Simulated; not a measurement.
# BeNaH (singlet): correlated methods under varied settings at distance Be1–H3 = 1.216 Å

What do other methods and options give for BeNaH (singlet) at this geometry, and how long do they take?

The runs use an electronic-structure code, Gaussian basis; the settings change from run to run.

34 further runs of the same task are left out: 22 for a known fault of the program, 10 that didn't finish, 2 set aside as unsound or not needed. Runs told in other sessions of the task aren't counted.

## (1) What is computed

The geometry derives from a PBE0/def2-TZVP stationary point (not a proven minimum). One bond is set to the value named and the two fragments are kept rigid.

3 atoms, charge 0, spin multiplicity 1.

Atoms are counted from 1 here; the program's logs count them from 0.

Bond lengths: Be1–H3 1.216 Å.

## (2) MRCISD+Q(relaxed)(4,2)/STO-3G

Input file in.yaml:

```yaml
crystal:
  periodic: [false, false, false]
  atoms:
    - {symbol: Be, position_ang: [0.000000, 0.000000, 0.487133]}
    - {symbol: Na, position_ang: [0.000000, 0.000000, -2.190267]}
    - {symbol: H, position_ang: [0.000000, 0.000000, 1.703133]}
basis:
  gaussian: {orbitals: STO-3G}
correlation: {method: fic_mrcisd_q_relaxed, electrons: outside_noble_gas, active_space: {window: {electrons: 4, orbitals: 2}}}
```

The run is started by

```
> dft run in.yaml --threads 1 --pin off --events-out ev --progress --plain --max-ram 2393MiB
```

The program printed, cut to the lines that bear on the results:

```text
Functional definition: HF
  name "HF"
  cite "Fock, Z. Phys. 61, 126 (1930) doi:10.1007/BF01340294"
  parent pbe
[...]
153 factors; integrals over basis functions are off by at most 1.2e-3 eV
[...]
a density is far from that of the atoms, so the factors are made again for it
159 factors; integrals over basis functions are off by at most 6.2e-5 eV
[...]
mean field -4756.47859749 eV, -174.7973644008 hartree, gradient 4.8e-6 eV, S^2 0.000000; 1 other end points of the search recorded, 0 dependent functions left out
reference -4756.47859749 eV, -174.7973644008 hartree; 8, 8 occupied and 7, 7 virtual orbitals, 159 factors
state -4756.47859749 eV, -174.7973644008 hartree
contracted CI cycle   1: correlation 0.00000000 eV, 0.0000000000 hartree, residual 5.17e0 eV
contracted CI cycle   2: correlation -0.86943364 eV, -0.0319510968 hartree, residual 1.24e0 eV
contracted CI cycle   3: correlation -0.92834018 eV, -0.0341158725 hartree, residual 4.46e-1 eV
contracted CI cycle   4: correlation -0.93606075 eV, -0.0343995979 hartree, residual 1.10e-1 eV
contracted CI cycle   5: correlation -0.93650443 eV, -0.0344159031 hartree, residual 3.72e-2 eV
contracted CI cycle   6: correlation -0.93655896 eV, -0.0344179070 hartree, residual 1.31e-2 eV
contracted CI cycle   7: correlation -0.93656474 eV, -0.0344181193 hartree, residual 4.21e-3 eV
contracted CI cycle   8: correlation -0.93656538 eV, -0.0344181428 hartree, residual 1.22e-3 eV
contracted CI cycle   9: correlation -0.93656542 eV, -0.0344181443 hartree, residual 2.68e-4 eV
state -4756.47859749 eV, -174.7973644008 hartree; corrected -4757.45829207 eV, -174.8333675123 hartree
Total energy: -4757.45829207 eV, -174.8333675123 hartree
```

Run time: 0.21 s. Hardware: 1 thread of Intel Xeon at 2.60GHz, shared host.

From the report: 1 determinant; active occupations 2.00, 2.00.

## (3) MRCISD+Q(relaxed)(2,8)/STO-3G

in.yaml, as its differences from that of step 2:

```diff
@@ -8,2 +8,2 @@
   gaussian: {orbitals: STO-3G}
-correlation: {method: fic_mrcisd_q_relaxed, electrons: outside_noble_gas, active_space: {window: {electrons: 4, orbitals: 2}}}
+correlation: {method: fic_mrcisd_q_relaxed, electrons: outside_noble_gas, active_space: {window: {electrons: 2, orbitals: 8}}}
```

The command is unchanged.

The program printed, cut to the lines that bear on the results:

```text
Functional definition: HF
  name "HF"
  cite "Fock, Z. Phys. 61, 126 (1930) doi:10.1007/BF01340294"
  parent pbe
[...]
153 factors; integrals over basis functions are off by at most 1.2e-3 eV
[...]
a density is far from that of the atoms, so the factors are made again for it
159 factors; integrals over basis functions are off by at most 6.2e-5 eV
[...]
mean field -4756.47859749 eV, -174.7973644008 hartree, gradient 4.8e-6 eV, S^2 0.000000; 1 other end points of the search recorded, 0 dependent functions left out
reference -4756.47859749 eV, -174.7973644008 hartree; 8, 8 occupied and 7, 7 virtual orbitals, 159 factors
state -4757.05184120 eV, -174.8184307184 hartree
contracted CI cycle   1: correlation 0.00000000 eV, 0.0000000000 hartree, residual 4.09e0 eV
contracted CI cycle   2: correlation -0.36947453 eV, -0.0135779386 hartree, residual 9.16e-1 eV
contracted CI cycle   3: correlation -0.38836995 eV, -0.0142723324 hartree, residual 2.23e-1 eV
contracted CI cycle   4: correlation -0.38954628 eV, -0.0143155618 hartree, residual 5.33e-2 eV
contracted CI cycle   5: correlation -0.38962218 eV, -0.0143183511 hartree, residual 1.73e-2 eV
contracted CI cycle   6: correlation -0.38963077 eV, -0.0143186668 hartree, residual 6.52e-3 eV
contracted CI cycle   7: correlation -0.38963242 eV, -0.0143187272 hartree, residual 3.03e-3 eV
contracted CI cycle   8: correlation -0.38963274 eV, -0.0143187390 hartree, residual 1.22e-3 eV
contracted CI cycle   9: correlation -0.38963279 eV, -0.0143187410 hartree, residual 4.51e-4 eV
state -4757.05184120 eV, -174.8184307184 hartree; corrected -4757.44526966 eV, -174.8328889478 hartree
Total energy: -4757.44526966 eV, -174.8328889478 hartree
```

Wall time 0.9 s (1 thread of Intel Xeon at 2.60GHz, shared host).

From the report: 24 determinants; active occupations 1.92, 0.04, 0.04, 0.00, 0.00, 0.00, 0.00, 0.00.

## (4) CCSD on RHF/cc-pVDZ

Input file in.yaml:

```yaml
crystal:
  periodic: [false, false, false]
  atoms:
    - {symbol: Be, position_ang: [0.000000, 0.000000, 0.487133]}
    - {symbol: Na, position_ang: [0.000000, 0.000000, -2.190267]}
    - {symbol: H, position_ang: [0.000000, 0.000000, 1.703133]}
basis:
  gaussian: {orbitals: cc-pVDZ}
magnetization: {spin_polarized: false}
correlation: {method: ccsd, electrons: outside_noble_gas}
scf: {lower_state_search: full}
```

Same command.

The program printed, cut to the lines that bear on the results:

```text
Functional definition: HF
  name "HF"
  cite "Fock, Z. Phys. 61, 126 (1930) doi:10.1007/BF01340294"
  parent pbe
[...]
341 factors; integrals over basis functions are off by at most 5.9e-4 eV
[...]
mean field -4816.78651853 eV, -177.0136396207 hartree, gradient 2.9e-6 eV, S^2 0.000000; 0 other end points of the search recorded, 0 dependent functions left out
6 core orbitals not correlated: weight in the atoms' cores, before any rotation towards them, 1.000 or more for the frozen orbitals, at most 0.000 for the correlated occupied ones
reference -4816.78651853 eV, -177.0136396207 hartree; 2, 2 occupied and 29, 29 virtual orbitals, 341 factors
second order -1.38196563 eV of doubles, -0.00000000 eV of singles
cycle   1  -1.73253892 eV  change   -3.5e-1 eV  update   6.6e-2
[...]
cycle  11  -1.92577345 eV  change    6.0e-7 eV  update   3.2e-6
Total energy: -4818.71229198 eV, -177.0844104896 hartree
```

It took 0.3 s on 1 thread of Intel Xeon at 2.60GHz, shared host.

From the report: correlation -1.9258 eV; T1 0.010; largest double amplitude 0.07.

## (5) CCSDT(Q) on RHF/6-31G*

in.yaml, as its differences from that of step 4:

```diff
@@ -7,5 +7,4 @@
 basis:
-  gaussian: {orbitals: cc-pVDZ}
+  gaussian: {orbitals: "6-31G*"}
 magnetization: {spin_polarized: false}
-correlation: {method: ccsd, electrons: outside_noble_gas}
-scf: {lower_state_search: full}
+correlation: {method: ccsdt_q, electrons: outside_noble_gas}
```

Same command.

The program printed, cut to the lines that bear on the results:

```text
Functional definition: HF
  name "HF"
  cite "Fock, Z. Phys. 61, 126 (1930) doi:10.1007/BF01340294"
  parent pbe
[...]
576 factors; integrals over basis functions are off by at most 2.4e-7 eV
[...]
mean field -4816.42654291 eV, -177.0004107609 hartree, gradient 5.7e-6 eV, S^2 0.000000; 0 other end points of the search recorded, 0 dependent functions left out
6 core orbitals not correlated: weight in the atoms' cores, before any rotation towards them, 1.000 or more for the frozen orbitals, at most 0.000 for the correlated occupied ones
reference -4816.42654291 eV, -177.0004107609 hartree; 2, 2 occupied and 28, 28 virtual orbitals, 576 factors
second order -1.15942418 eV of doubles, -0.00000000 eV of singles
cycle   1  -1.44274433 eV  change   -2.8e-1 eV  update   6.6e-2
[...]
cycle  15  -1.65512630 eV  change   -9.9e-8 eV  update   2.4e-7
perturbative correction -0.00087699 eV, -0.0000322289 hartree
Total energy: -4818.08254621 eV, -177.0612677595 hartree
```

Run time: 0.69 s. Hardware: 1 thread of Intel Xeon at 2.60GHz, shared host.

From the report: correlation -1.6560 eV; T1 0.015; largest double amplitude 0.07.

## (6) BCCD on RHF/def2-TZVP

in.yaml, as its differences from that of step 5:

```diff
@@ -7,4 +7,6 @@
 basis:
-  gaussian: {orbitals: "6-31G*"}
+  gaussian: {orbitals: def2-TZVP}
 magnetization: {spin_polarized: false}
-correlation: {method: ccsdt_q, electrons: outside_noble_gas}
+correlation: {method: bccd, electrons: outside_noble_gas}
+scf: {omitted_lower_state_checks: [cluster_reference]}
+output: {forces: true}
```

Launched as before.

The program printed, cut to the lines that bear on the results:

```text
Functional definition: HF
  name "HF"
  cite "Fock, Z. Phys. 61, 126 (1930) doi:10.1007/BF01340294"
  parent pbe
[...]
492 factors; integrals over basis functions are off by at most 1.2e-3 eV
[...]
mean field -4816.83179044 eV, -177.0153033329 hartree, gradient 2.0e-6 eV, S^2 0.000000; 0 other end points of the search recorded, 0 dependent functions left out
6 core orbitals not correlated: weight in the atoms' cores, before any rotation towards them, 1.000 or more for the frozen orbitals, at most 0.000 for the correlated occupied ones
reference -4816.83179044 eV, -177.0153033329 hartree; 2, 2 occupied and 49, 49 virtual orbitals, 492 factors
second order -1.40782804 eV of doubles, -0.00000000 eV of singles
cycle   1  -1.75487606 eV  change   -3.5e-1 eV  update   6.6e-2
[...]
cycle  11  -1.94489843 eV  change    4.2e-8 eV  update   3.2e-6
[...]
Total energy: -4818.77668887 eV, -177.0867770317 hartree
Atom 0 at     0.000000     0.000000     0.487133 Å, force    -0.000000    -0.000000    -2.599688 eV/Å
Atom 1 at     0.000000     0.000000    -2.190267 Å, force     0.000000     0.000000    -0.090562 eV/Å
Atom 2 at     0.000000     0.000000     1.703133 Å, force    -0.000000     0.000000     2.690251 eV/Å
Dipole moment:    -0.000000     0.000000    -1.105327 e Å
Checks for a lower state left out: cluster_reference
```

It took 1.6 s on 1 thread of Intel Xeon at 2.60GHz, shared host.

From the report: correlation -1.9449 eV; largest double amplitude 0.06.

## (7) CCSDT/def2-SVPD

in.yaml, as its differences from that of step 6:

```diff
@@ -7,5 +7,6 @@
 basis:
-  gaussian: {orbitals: def2-TZVP}
+  gaussian: {orbitals: def2-SVPD}
 magnetization: {spin_polarized: false}
-correlation: {method: bccd, electrons: outside_noble_gas}
+hamiltonian: {xc: {name: PBE0}, pseudopotentials: {relativity: none}}
+correlation: {method: ccsdt, electrons: all}
 scf: {omitted_lower_state_checks: [cluster_reference]}
```

Same command.

The program printed, cut to the lines that bear on the results:

```text
Functional definition: PBE0
  name "PBE0"
  cite "Adamo & Barone, J. Chem. Phys. 110, 6158 (1999) doi:10.1063/1.478522"
  cite "Perdew, Burke & Ernzerhof, Phys. Rev. Lett. 77, 3865 (1996) doi:10.1103/PhysRevLett.77.3865"
  parent pbe
[...]
631 factors; integrals over basis functions are off by at most 2.0e-7 eV
[...]
mean field -4826.45955177 eV, -177.3691170359 hartree, gradient 1.1e-6 eV, S^2 0.000000; 0 other end points of the search recorded, 0 dependent functions left out
reference -4814.71453599 eV, -176.9374956671 hartree; 8, 8 occupied and 30, 30 virtual orbitals, 631 factors
second order -1.33273809 eV of doubles, -0.06021566 eV of singles
cycle   1  -1.71396303 eV  change   -3.2e-1 eV  update   6.9e-2
[...]
cycle  13  -1.93231956 eV  change    1.9e-8 eV  update   1.2e-6
[...]
Total energy: -4816.64685556 eV, -177.0085071012 hartree
Atom 0 at     0.000000     0.000000     0.487133 Å, force    -0.000000     0.000000    -2.497242 eV/Å
Atom 1 at     0.000000     0.000000    -2.190267 Å, force     0.000000    -0.000000    -0.179826 eV/Å
Atom 2 at     0.000000     0.000000     1.703133 Å, force     0.000000    -0.000000     2.677067 eV/Å
Dipole moment:    -0.000000     0.000000    -1.099105 e Å
Checks for a lower state left out: cluster_reference
```

Run time: 32 s. Hardware: 1 thread of Intel Xeon at 2.60GHz, shared host; peak memory 0.44 GiB.

From the report: correlation -1.9323 eV; T1 0.010; largest double amplitude 0.05. The orbitals are Kohn-Sham ones, so correlation energy and T1 don't compare with those on Hartree-Fock orbitals.

## (8) The runs in one table

```csv
level,correlated,functions,energy (eV),time
"MRCISD+Q(relaxed)(4,2)/STO-3G",outside noble gas,15,-4757.4583,0.21 s
"MRCISD+Q(relaxed)(2,8)/STO-3G",outside noble gas,15,-4757.4453,0.9 s
CCSD on RHF/cc-pVDZ,outside noble gas,37,-4818.7123,0.3 s
CCSDT(Q) on RHF/6-31G*,outside noble gas,36,-4818.0825,0.69 s
BCCD on RHF/def2-TZVP,outside noble gas,57,-4818.7767,1.6 s
CCSDT/def2-SVPD (on PBE0 orbitals),all,38,-4816.6469,32 s
```

## (9) Results

| quantity | value |
| --- | --- |
| runs | 6 |
| quickest | MRCISD+Q(relaxed)(4,2)/STO-3G, 0.21 s |
| slowest | CCSDT/def2-SVPD (on PBE0 orbitals), 32 s |

In words: Total energies in different bases, with other cores or another treatment of relativity can't be set against each other. CCSDT/def2-SVPD (on PBE0 orbitals) took 152 times as long as MRCISD+Q(relaxed)(4,2)/STO-3G; the jobs differ in more than the method.
